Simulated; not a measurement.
**C6H14GeO2: single points with varied inputs**

How do the results and run time of C6H14GeO2 respond when the settings are drawn wide?

Method: the settings change from run to run; program: unnamed code, Gaussian basis.

### Step 1. The relaxed structure

An earlier PBE0-D4 in a triple-zeta def2 set relaxation fixed the geometry.

SMILES `CC(C)[O][Ge][O]C(C)C`, 23 atoms, charge 0, spin multiplicity 1.

Atoms are counted from 1 here; the program's logs count them from 0.

Bond lengths: C1–C2 1.514 Å, C1–H10 1.092 Å, C1–H11 1.093 Å, C1–H12 1.093 Å, C2–C3 1.516 Å, C2–O4 1.424 Å, C2–H13 1.096 Å, C3–H14 1.092 Å, C3–H15 1.093 Å, C3–H16 1.093 Å, O4–Ge5 1.771 Å, Ge5–O6 1.795 Å, O6–C7 1.417 Å, C7–C8 1.515 Å, C7–C9 1.515 Å, C7–H17 1.103 Å, C8–H18 1.093 Å, C8–H19 1.092 Å and more. Angles: C2–C1–H10 110.6°, C2–C1–H11 110.6°, C2–C1–H12 110.3°, H10–C1–H11 108.5°, H10–C1–H12 108.3°, H11–C1–H12 108.5°, C1–C2–C3 112.4°, C1–C2–O4 107.7°, C1–C2–H13 109.5°, C3–C2–O4 109.6°, C3–C2–H13 108.6°, O4–C2–H13 109.1°, C2–C3–H14 110.4°, C2–C3–H15 110.7°, C2–C3–H16 110.2°, H14–C3–H15 108.2°, H14–C3–H16 108.8°, H15–C3–H16 108.5° and more.

Geometry (Å):

| atom | x (Å) | y (Å) | z (Å) |
| --- | --- | --- | --- |
| C1 | -0.5309 | -2.3893 | -2.5116 |
| C2 | -0.6867 | -1.3738 | -1.3995 |
| C3 | -1.8370 | -1.7076 | -0.4706 |
| O4 | -0.9116 | -0.1034 | -2.0021 |
| Ge5 | -0.4684 | 1.4905 | -1.3709 |
| O6 | 0.2714 | 0.9417 | 0.1702 |
| C7 | 0.8367 | 1.8653 | 1.0843 |
| C8 | 0.0823 | 1.7819 | 2.3960 |
| C9 | 2.3108 | 1.5552 | 1.2494 |
| H10 | 0.2970 | -2.1154 | -3.1681 |
| H11 | -0.3329 | -3.3827 | -2.1012 |
| H12 | -1.4428 | -2.4366 | -3.1121 |
| H13 | 0.2366 | -1.3328 | -0.8105 |
| H14 | -1.9022 | -0.9734 | 0.3347 |
| H15 | -1.6966 | -2.6943 | -0.0220 |
| H16 | -2.7801 | -1.7094 | -1.0232 |
| H17 | 0.7386 | 2.8910 | 0.6904 |
| H18 | 0.1492 | 0.7691 | 2.8014 |
| H19 | -0.9730 | 2.0218 | 2.2498 |
| H20 | 0.4962 | 2.4781 | 3.1295 |
| H21 | 2.4387 | 0.5376 | 1.6271 |
| H22 | 2.8304 | 1.6314 | 0.2920 |
| H23 | 2.7790 | 2.2483 | 1.9526 |

### Step 2. PBE0-DH/def2-SVP

Set apart from the defaults: a grid of angular degree 47, high accuracy, the search for lower states set to full.

The input, in.yaml:

```yaml
crystal:
  periodic: [false, false, false]
  atoms:
    - {symbol: C, position_ang: [-0.530884, -2.389265, -2.511563]}
    - {symbol: C, position_ang: [-0.686741, -1.373789, -1.399513]}
    - {symbol: C, position_ang: [-1.837009, -1.707575, -0.470568]}
    - {symbol: O, position_ang: [-0.911572, -0.103366, -2.002083]}
    - {symbol: Ge, position_ang: [-0.468365, 1.490499, -1.370938]}
    - {symbol: O, position_ang: [0.271412, 0.941672, 0.170165]}
    - {symbol: C, position_ang: [0.836658, 1.865252, 1.084271]}
    - {symbol: C, position_ang: [0.082260, 1.781882, 2.396003]}
    - {symbol: C, position_ang: [2.310838, 1.555196, 1.249413]}
    - {symbol: H, position_ang: [0.297048, -2.115353, -3.168131]}
    - {symbol: H, position_ang: [-0.332948, -3.382693, -2.101226]}
    - {symbol: H, position_ang: [-1.442763, -2.436634, -3.112094]}
    - {symbol: H, position_ang: [0.236591, -1.332846, -0.810474]}
    - {symbol: H, position_ang: [-1.902168, -0.973378, 0.334734]}
    - {symbol: H, position_ang: [-1.696604, -2.694345, -0.022043]}
    - {symbol: H, position_ang: [-2.780134, -1.709434, -1.023236]}
    - {symbol: H, position_ang: [0.738618, 2.891035, 0.690408]}
    - {symbol: H, position_ang: [0.149217, 0.769148, 2.801441]}
    - {symbol: H, position_ang: [-0.973011, 2.021792, 2.249792]}
    - {symbol: H, position_ang: [0.496151, 2.478114, 3.129514]}
    - {symbol: H, position_ang: [2.438676, 0.537620, 1.627073]}
    - {symbol: H, position_ang: [2.830406, 1.631426, 0.291961]}
    - {symbol: H, position_ang: [2.779026, 2.248344, 1.952598]}
basis:
  gaussian: {orbitals: def2-SVP, final_grid: {core_spheres: 20, valence_spheres: 16, degree: 47}}
hamiltonian: {xc: {name: PBE0-DH}}
accuracy: high
scf: {lower_state_search: full}
output: {forces: true}
```

Launch:

```bash
dft run in.yaml --threads 4 --pin off --events-out ev --progress --plain --max-ram 46080MiB --backend cpu
```

The log of the run, cut to the lines that bear on the results:

```text
Functional definition: PBE0-DH
  name "PBE0-DH"
  cite "Brémond & Adamo, J. Chem. Phys. 135, 024106 (2011) doi:10.1063/1.3604569"
  cite "Perdew, Burke & Ernzerhof, Phys. Rev. Lett. 77, 3865 (1996) doi:10.1103/PhysRevLett.77.3865"
[...]
5256 factors; integrals over basis functions are off by at most 1.6e-7 eV
[...]
mean field -67020.43529506 eV, -2462.9555690108 hartree, gradient 1.2e-8 eV, S^2 0.000000; 0 other end points of the search recorded, 0 dependent functions left out
17 core orbitals not correlated: weight in the atoms' cores, before any rotation towards them, 1.000 or more for the frozen orbitals, at most 0.000 for the correlated occupied ones
reference -67020.43529737 eV, -2462.9555690959 hartree; 32, 32 occupied and 165, 165 virtual orbitals, 5256 factors
second order -48.67639235 eV of doubles, -0.00000000 eV of singles
[...]
Total energy: -67026.51984642 eV, -2463.1791721490 hartree
Atom 0 at    -0.530884    -2.389265    -2.511563 Å, force    -0.009965     0.119331     0.155044 eV/Å
Atom 1 at    -0.686741    -1.373789    -1.399513 Å, force    -0.212864     0.104166    -0.214730 eV/Å
Atom 2 at    -1.837009    -1.707575    -0.470568 Å, force     0.152423     0.043356    -0.117806 eV/Å
Atom 3 at    -0.911572    -0.103366    -2.002083 Å, force     0.104595    -0.094288     0.215715 eV/Å
Atom 4 at    -0.468365     1.490499    -1.370938 Å, force    -0.035061    -0.109552    -0.058676 eV/Å
[...]
Atom 7 at     0.082260     1.781882     2.396003 Å, force     0.103055     0.032486    -0.167577 eV/Å
Atom 8 at     2.310838     1.555196     1.249413 Å, force    -0.188601     0.059774    -0.019558 eV/Å
Atom 9 at     0.297048    -2.115353    -3.168131 Å, force     0.108458     0.048842    -0.090704 eV/Å
Atom 10 at    -0.332948    -3.382693    -2.101226 Å, force     0.029852    -0.133392     0.047215 eV/Å
Atom 11 at    -1.442763    -2.436634    -3.112094 Å, force    -0.116306     0.009024    -0.080695 eV/Å
Atom 12 at     0.236591    -1.332846    -0.810474 Å, force     0.108811     0.026287     0.089534 eV/Å
Atom 13 at    -1.902168    -0.973378     0.334734 Å, force     0.006174     0.100095     0.111883 eV/Å
Atom 14 at    -1.696604    -2.694345    -0.022043 Å, force     0.012897    -0.127789     0.069359 eV/Å
Atom 15 at    -2.780134    -1.709434    -1.023236 Å, force    -0.122718     0.007722    -0.076578 eV/Å
Atom 16 at     0.738618     2.891035     0.690408 Å, force    -0.012630     0.111857    -0.046661 eV/Å
Atom 17 at     0.149217     0.769148     2.801441 Å, force     0.005823    -0.135227     0.041421 eV/Å
Atom 18 at    -0.973011     2.021792     2.249792 Å, force    -0.143508     0.028237    -0.026958 eV/Å
Atom 19 at     0.496151     2.478114     3.129514 Å, force     0.046790     0.094352     0.103805 eV/Å
Atom 20 at     2.438676     0.537620     1.627073 Å, force     0.008748    -0.135641     0.039587 eV/Å
Atom 21 at     2.830406     1.631426     0.291961 Å, force     0.064476     0.006033    -0.133664 eV/Å
Atom 22 at     2.779026     2.248344     1.952598 Å, force     0.071550     0.091684     0.089917 eV/Å
Dipole moment:     0.149365     0.101148     0.261731 e Å
```

Wall time 54 s (4 threads of AMD EPYC 7R13, shared host); peak memory 2.2 GiB.

Largest force 0.327 eV/Å, dipole 1.53 D.

### Step 3. B2PLYP/aug-cc-pVTZ

This run has unrestricted orbitals.

in.yaml: that of step 2 with these lines changed.

```diff
@@ -27,6 +27,5 @@
 basis:
-  gaussian: {orbitals: def2-SVP, final_grid: {core_spheres: 20, valence_spheres: 16, degree: 47}}
-hamiltonian: {xc: {name: PBE0-DH}}
-accuracy: high
-scf: {lower_state_search: full}
+  gaussian: {orbitals: aug-cc-pVTZ}
+magnetization: {spin_polarized: true, initial_magnetization: 0}
+hamiltonian: {xc: {name: B2PLYP}}
 output: {forces: true}
```

Launch:

```bash
dft run in.yaml --threads 4 --pin off --events-out ev --progress --plain --max-ram 46080MiB --backend cuda --devices 0, --max-vram 37GiB
```

The log of the run, cut to the lines that bear on the results:

```text
Functional definition: B2PLYP
  name "B2PLYP"
  cite "Grimme, J. Chem. Phys. 124, 034108 (2006) doi:10.1063/1.2148954"
  cite "Becke, Phys. Rev. A 38, 3098 (1988) doi:10.1103/PhysRevA.38.3098"
  cite "Lee, Yang & Parr, Phys. Rev. B 37, 785 (1988) doi:10.1103/PhysRevB.37.785"
[...]
4260 factors; integrals over basis functions are off by at most 1.0e-3 eV
[...]
mean field -67035.04003228 eV, -2463.4922832043 hartree, gradient 2.2e-6 eV, S^2 0.000000; 0 other end points of the search recorded, 0 dependent functions left out
17 core orbitals not correlated: weight in the atoms' cores, before any rotation towards them, 1.000 or more for the frozen orbitals, at most 0.000 for the correlated occupied ones
reference -67035.04030512 eV, -2463.4922932307 hartree; 32, 32 occupied and 700, 700 virtual orbitals, 4260 factors
second order -57.71324261 eV of doubles, -0.00000000 eV of singles
[...]
Atom 13 at    -1.902168    -0.973378     0.334734 Å, force    -0.001357    -0.067973    -0.074751 eV/Å
Atom 14 at    -1.696604    -2.694345    -0.022043 Å, force    -0.008292     0.076091    -0.035366 eV/Å
Atom 15 at    -2.780134    -1.709434    -1.023236 Å, force     0.080808     0.000703     0.045638 eV/Å
Atom 16 at     0.738618     2.891035     0.690408 Å, force     0.007985    -0.112840     0.037454 eV/Å
Atom 17 at     0.149217     0.769148     2.801441 Å, force    -0.005067     0.087340    -0.032420 eV/Å
Atom 18 at    -0.973011     2.021792     2.249792 Å, force     0.090676    -0.019046     0.016095 eV/Å
Atom 19 at     0.496151     2.478114     3.129514 Å, force    -0.032309    -0.053379    -0.059204 eV/Å
Atom 20 at     2.438676     0.537620     1.627073 Å, force    -0.009786     0.087154    -0.030940 eV/Å
Atom 21 at     2.830406     1.631426     0.291961 Å, force    -0.041815    -0.005001     0.084646 eV/Å
Atom 22 at     2.779026     2.248344     1.952598 Å, force    -0.038188    -0.053023    -0.056219 eV/Å
Dipole moment:     0.151556     0.104642     0.260741 e Å
```

It took 27 s on 1 × H100 (card shared with other runs) with 4 threads of AMD EPYC 7R13, shared host; peak host memory 12 GiB.

Largest force 0.462 eV/Å, dipole 1.53 D, ⟨S²⟩ 0.000.

### Step 4. PBEsol/def2-mTZVP

Options: atoms shaken by 0.15 Å, density fitting with cc-pVTZ-jkfit, a grid of angular degree 47, relativity set to none, high accuracy.

The input, in.yaml:

```yaml
crystal:
  periodic: [false, false, false]
  atoms:
    - {symbol: C, position_ang: [-0.525121, -2.354371, -2.460887]}
    - {symbol: C, position_ang: [-0.827797, -1.542869, -1.391062]}
    - {symbol: C, position_ang: [-1.688709, -1.990543, -0.399001]}
    - {symbol: O, position_ang: [-0.965347, 0.004169, -1.962404]}
    - {symbol: Ge, position_ang: [-0.190963, 1.579249, -1.479899]}
    - {symbol: O, position_ang: [0.165206, 0.816329, 0.257628]}
    - {symbol: C, position_ang: [0.868027, 1.770448, 1.066482]}
    - {symbol: C, position_ang: [0.414855, 1.725351, 2.313730]}
    - {symbol: C, position_ang: [2.040042, 1.564889, 1.647633]}
    - {symbol: H, position_ang: [0.224707, -2.278859, -3.457343]}
    - {symbol: H, position_ang: [-0.360201, -3.429178, -2.227909]}
    - {symbol: H, position_ang: [-1.640899, -2.489970, -3.066414]}
    - {symbol: H, position_ang: [0.310084, -1.470582, -0.710124]}
    - {symbol: H, position_ang: [-2.087519, -1.052051, 0.153932]}
    - {symbol: H, position_ang: [-1.424307, -2.591037, 0.064657]}
    - {symbol: H, position_ang: [-2.849550, -1.799102, -0.912208]}
    - {symbol: H, position_ang: [0.731295, 3.056407, 0.749027]}
    - {symbol: H, position_ang: [0.282540, 0.564414, 2.802071]}
    - {symbol: H, position_ang: [-1.093116, 2.158429, 2.402045]}
    - {symbol: H, position_ang: [0.499046, 2.246817, 3.144141]}
    - {symbol: H, position_ang: [2.467505, 0.409683, 1.504495]}
    - {symbol: H, position_ang: [2.538129, 1.748377, 0.405230]}
    - {symbol: H, position_ang: [2.795619, 2.087028, 2.092484]}
basis:
  gaussian: {orbitals: def2-mTZVP, fitting: {mean_field: cc-pVTZ-jkfit}, final_grid: {core_spheres: 20, valence_spheres: 16, degree: 47}}
hamiltonian: {xc: {name: PBEsol}, pseudopotentials: {relativity: none}}
accuracy: high
```

Launch:

```bash
dft run in.yaml --threads 4 --pin off --events-out ev --progress --plain --max-ram 46080MiB --backend cpu
```

The log of the run:

```text
Functional definition: PBEsol
  name "PBEsol"
  cite "Perdew et al., Phys. Rev. Lett. 100, 136406 (2008) doi:10.1103/PhysRevLett.100.136406"
  cite "Perdew, Burke & Ernzerhof, Phys. Rev. Lett. 77, 3865 (1996) doi:10.1103/PhysRevLett.77.3865"
  parent pbesol
  exchange = pbesol_x
  correlation = pbesol_c
1259 factors; integrals over basis functions are off by at most 1.3e-1 eV
mean field evaluation 1: about -66901.9463 eV, gradient 1.4e2 eV
mean field evaluation 2: about -66617.5598 eV, gradient 3.4e2 eV
mean field evaluation 4: about -66936.9582 eV, gradient 7.7e1 eV
mean field evaluation 8: about -66948.3100 eV, gradient 1.9e0 eV
mean field evaluation 16: about -66948.3163 eV, gradient 2.7e-3 eV
mean field -66948.31631019 eV, -2460.3052452009 hartree, gradient 2.7e-8 eV, S^2 0.000000; 0 other end points of the search recorded, 0 dependent functions left out
reference -66948.31631568 eV, -2460.3052454025 hartree; 49, 49 occupied and 191, 191 virtual orbitals, 1259 factors
Total energy: -66948.31631568 eV, -2460.3052454025 hartree
```

Wall time 5.5 s (4 threads of AMD EPYC 7R13, shared host); peak memory 0.59 GiB.

### Step 5. wB97X-V/def2-TZVP

This run has multiplicity 3, restricted open-shell orbitals, atoms shaken by 0.15 Å, density fitting with def2-universal-jkfit, high accuracy.

The input, in.yaml:

```yaml
crystal:
  periodic: [false, false, false]
  atoms:
    - {symbol: C, position_ang: [-0.710220, -2.380418, -2.778794]}
    - {symbol: C, position_ang: [-0.815818, -1.454985, -1.569347]}
    - {symbol: C, position_ang: [-2.217458, -1.908200, -0.245990]}
    - {symbol: O, position_ang: [-0.850886, -0.532173, -1.903457]}
    - {symbol: Ge, position_ang: [-0.370944, 1.350767, -1.193070]}
    - {symbol: O, position_ang: [0.489574, 0.842676, 0.289637]}
    - {symbol: C, position_ang: [0.743602, 1.670590, 1.132935]}
    - {symbol: C, position_ang: [0.190223, 1.779716, 2.421942]}
    - {symbol: C, position_ang: [2.371375, 1.593489, 1.107924]}
    - {symbol: H, position_ang: [0.501227, -2.337395, -2.924583]}
    - {symbol: H, position_ang: [-0.400140, -3.580385, -2.246236]}
    - {symbol: H, position_ang: [-1.379389, -2.092065, -3.331499]}
    - {symbol: H, position_ang: [0.096220, -1.417373, -0.849574]}
    - {symbol: H, position_ang: [-1.841620, -1.085450, 0.454698]}
    - {symbol: H, position_ang: [-1.704905, -2.766090, -0.040170]}
    - {symbol: H, position_ang: [-2.730362, -1.603176, -0.974917]}
    - {symbol: H, position_ang: [0.824382, 2.811278, 0.661609]}
    - {symbol: H, position_ang: [0.126807, 0.869593, 2.910978]}
    - {symbol: H, position_ang: [-0.929113, 1.858191, 2.170861]}
    - {symbol: H, position_ang: [0.634655, 2.504924, 3.165451]}
    - {symbol: H, position_ang: [2.673929, 0.386567, 1.789827]}
    - {symbol: H, position_ang: [2.688068, 1.638786, 0.526115]}
    - {symbol: H, position_ang: [2.899348, 2.142721, 1.945845]}
basis:
  gaussian: {orbitals: def2-TZVP, fitting: {mean_field: def2-universal-jkfit}}
magnetization: {spin_polarized: false, initial_magnetization: 2}
hamiltonian: {xc: {name: wB97X-V}}
accuracy: high
```

Launch:

```bash
dft run in.yaml --threads 4 --pin off --events-out ev --progress --plain --max-ram 46080MiB --backend cuda --devices 0, --max-vram 37GiB
```

The log of the run, cut to the lines that bear on the results:

```text
Functional definition: wB97X-V
  name "wB97X-V"
  cite "Mardirossian & Head-Gordon, Phys. Chem. Chem. Phys. 16, 9904 (2014) doi:10.1039/C3CP54374A"
  cite "Becke, J. Chem. Phys. 107, 8554 (1997) doi:10.1063/1.475007"
  cite "Vydrov & Van Voorhis, J. Chem. Phys. 133, 244103 (2010) doi:10.1063/1.3521275"
[...]
      + integral(e_c_pw_opposite_spin*poly(b97_u_opposite, cos0, cos1)) + vv10(b, c)
1122 factors; integrals over basis functions are off by at most 8.7e-1 eV
1122 factors; integrals over basis functions are off by at most 4.4e-7 eV
[...]
mean field -67034.21902446 eV, -2463.4621117232 hartree, gradient 9.5e-8 eV, S^2 2.000000; 0 other end points of the search recorded, 0 dependent functions left out
reference -67034.21902425 eV, -2463.4621117155 hartree; 50, 48 occupied and 330, 332 virtual orbitals, 1122 factors
Total energy: -67034.21902425 eV, -2463.4621117155 hartree
```

It took 8.1 s on 1 × H100 (card shared with other runs) with 4 threads of AMD EPYC 7R13, shared host; peak host memory 1.6 GiB.

### Step 6. B3LYP/ANO-RCC-VTZP

Options: charge -1, multiplicity 2, finite nuclei.

The input, in.yaml:

```yaml
crystal:
  periodic: [false, false, false]
  atoms:
    - {symbol: C, position_ang: [-0.530884, -2.389265, -2.511563]}
    - {symbol: C, position_ang: [-0.686741, -1.373789, -1.399513]}
    - {symbol: C, position_ang: [-1.837009, -1.707575, -0.470568]}
    - {symbol: O, position_ang: [-0.911572, -0.103366, -2.002083]}
    - {symbol: Ge, position_ang: [-0.468365, 1.490499, -1.370938]}
    - {symbol: O, position_ang: [0.271412, 0.941672, 0.170165]}
    - {symbol: C, position_ang: [0.836658, 1.865252, 1.084271]}
    - {symbol: C, position_ang: [0.082260, 1.781882, 2.396003]}
    - {symbol: C, position_ang: [2.310838, 1.555196, 1.249413]}
    - {symbol: H, position_ang: [0.297048, -2.115353, -3.168131]}
    - {symbol: H, position_ang: [-0.332948, -3.382693, -2.101226]}
    - {symbol: H, position_ang: [-1.442763, -2.436634, -3.112094]}
    - {symbol: H, position_ang: [0.236591, -1.332846, -0.810474]}
    - {symbol: H, position_ang: [-1.902168, -0.973378, 0.334734]}
    - {symbol: H, position_ang: [-1.696604, -2.694345, -0.022043]}
    - {symbol: H, position_ang: [-2.780134, -1.709434, -1.023236]}
    - {symbol: H, position_ang: [0.738618, 2.891035, 0.690408]}
    - {symbol: H, position_ang: [0.149217, 0.769148, 2.801441]}
    - {symbol: H, position_ang: [-0.973011, 2.021792, 2.249792]}
    - {symbol: H, position_ang: [0.496151, 2.478114, 3.129514]}
    - {symbol: H, position_ang: [2.438676, 0.537620, 1.627073]}
    - {symbol: H, position_ang: [2.830406, 1.631426, 0.291961]}
    - {symbol: H, position_ang: [2.779026, 2.248344, 1.952598]}
basis:
  gaussian: {orbitals: ANO-RCC-VTZP, nuclear_model: gaussian}
total_charge: -1
magnetization: {spin_polarized: true, initial_magnetization: 1}
hamiltonian: {xc: {name: B3LYP}}
output: {forces: true}
```

Same command.

The log of the run, cut to the lines that bear on the results:

```text
Functional definition: B3LYP
  name "B3LYP"
  cite "Stephens, Devlin, Chabalowski & Frisch, J. Phys. Chem. 98, 11623 (1994) doi:10.1021/j100096a001"
  cite "Becke, Phys. Rev. A 38, 3098 (1988) doi:10.1103/PhysRevA.38.3098"
  cite "Lee, Yang & Parr, Phys. Rev. B 37, 785 (1988) doi:10.1103/PhysRevB.37.785"
  cite "Vosko, Wilk & Nusair, Can. J. Phys. 58, 1200 (1980) doi:10.1139/p80-159"
[...]
3044 factors; their error is unknown
[...]
mean field -67669.41565616 eV, -2486.8051573864 hartree, gradient 9.6e-6 eV, S^2 0.752211; 10 other end points of the search recorded, 0 dependent functions left out
[...]
reference -67669.41606056 eV, -2486.8051722479 hartree; 50, 49 occupied and 429, 430 virtual orbitals, 3044 factors
Total energy: -67669.41606056 eV, -2486.8051722479 hartree
Relativity: scalar
[...]
Atom 13 at    -1.902168    -0.973378     0.334734 Å, force    -0.004523    -0.025877    -0.117068 eV/Å
Atom 14 at    -1.696604    -2.694345    -0.022043 Å, force    -0.033120    -0.081204     0.058586 eV/Å
Atom 15 at    -2.780134    -1.709434    -1.023236 Å, force     0.007153     0.028991     0.013667 eV/Å
Atom 16 at     0.738618     2.891035     0.690408 Å, force     0.006462    -0.011014     0.028365 eV/Å
Atom 17 at     0.149217     0.769148     2.801441 Å, force    -0.001900     0.016929    -0.002116 eV/Å
Atom 18 at    -0.973011     2.021792     2.249792 Å, force     0.072535    -0.023127    -0.046216 eV/Å
Atom 19 at     0.496151     2.478114     3.129514 Å, force    -0.006965     0.031644     0.093538 eV/Å
Atom 20 at     2.438676     0.537620     1.627073 Å, force     0.005183    -0.008513    -0.005496 eV/Å
Atom 21 at     2.830406     1.631426     0.291961 Å, force    -0.081229    -0.010494     0.031378 eV/Å
Atom 22 at     2.779026     2.248344     1.952598 Å, force     0.083179     0.016202     0.036318 eV/Å
Dipole moment:     0.016413    -0.423605     0.528745 e Å
```

Wall time 20 s (1 × H100 (card shared with other runs) with 4 threads of AMD EPYC 7R13, shared host); peak host memory 2 GiB.

Largest force 2.961 eV/Å, ⟨S²⟩ 0.752.

### Step 7. r2SCAN50/def2-TZVPD

This run has density fitting with def2-universal-jkfit, a grid of angular degree 23.

in.yaml: that of step 6 with these lines changed.

```diff
@@ -27,6 +27,3 @@
 basis:
-  gaussian: {orbitals: ANO-RCC-VTZP, nuclear_model: gaussian}
-total_charge: -1
-magnetization: {spin_polarized: true, initial_magnetization: 1}
-hamiltonian: {xc: {name: B3LYP}}
-output: {forces: true}
+  gaussian: {orbitals: def2-TZVPD, fitting: {mean_field: def2-universal-jkfit}, final_grid: {core_spheres: 8, valence_spheres: 7, degree: 23}}
+hamiltonian: {xc: {name: r2SCAN50}}
```

Same command.

The log of the run, cut to the lines that bear on the results:

```text
Functional definition: r2SCAN50
  name "r2SCAN50"
  cite "Bursch, Neugebauer, Ehlert & Grimme, J. Chem. Phys. 156, 134105 (2022) doi:10.1063/5.0086040"
  cite "Furness, Kaplan, Ning, Perdew & Sun, J. Phys. Chem. Lett. 11, 8208 (2020) doi:10.1021/acs.jpclett.0c02405"
  cite "Furness, Kaplan, Ning, Perdew & Sun, J. Phys. Chem. Lett. 11, 9248 (2020) doi:10.1021/acs.jpclett.0c03077"
  parent r2scan
[...]
1122 factors; integrals over basis functions are off by at most 8.7e-1 eV
[...]
mean field -67059.02923213 eV, -2464.3738700382 hartree, gradient 2.6e-5 eV, S^2 0.000000; 0 other end points of the search recorded, 0 dependent functions left out
reference -67059.02924237 eV, -2464.3738704147 hartree; 49, 49 occupied and 433, 433 virtual orbitals, 1122 factors
Total energy: -67059.02924237 eV, -2464.3738704147 hartree
```

Wall time 2.3 s (1 × H100 (card shared with other runs) with 4 threads of AMD EPYC 7R13, shared host); peak host memory 0.98 GiB.

[end of part 1 of 2]
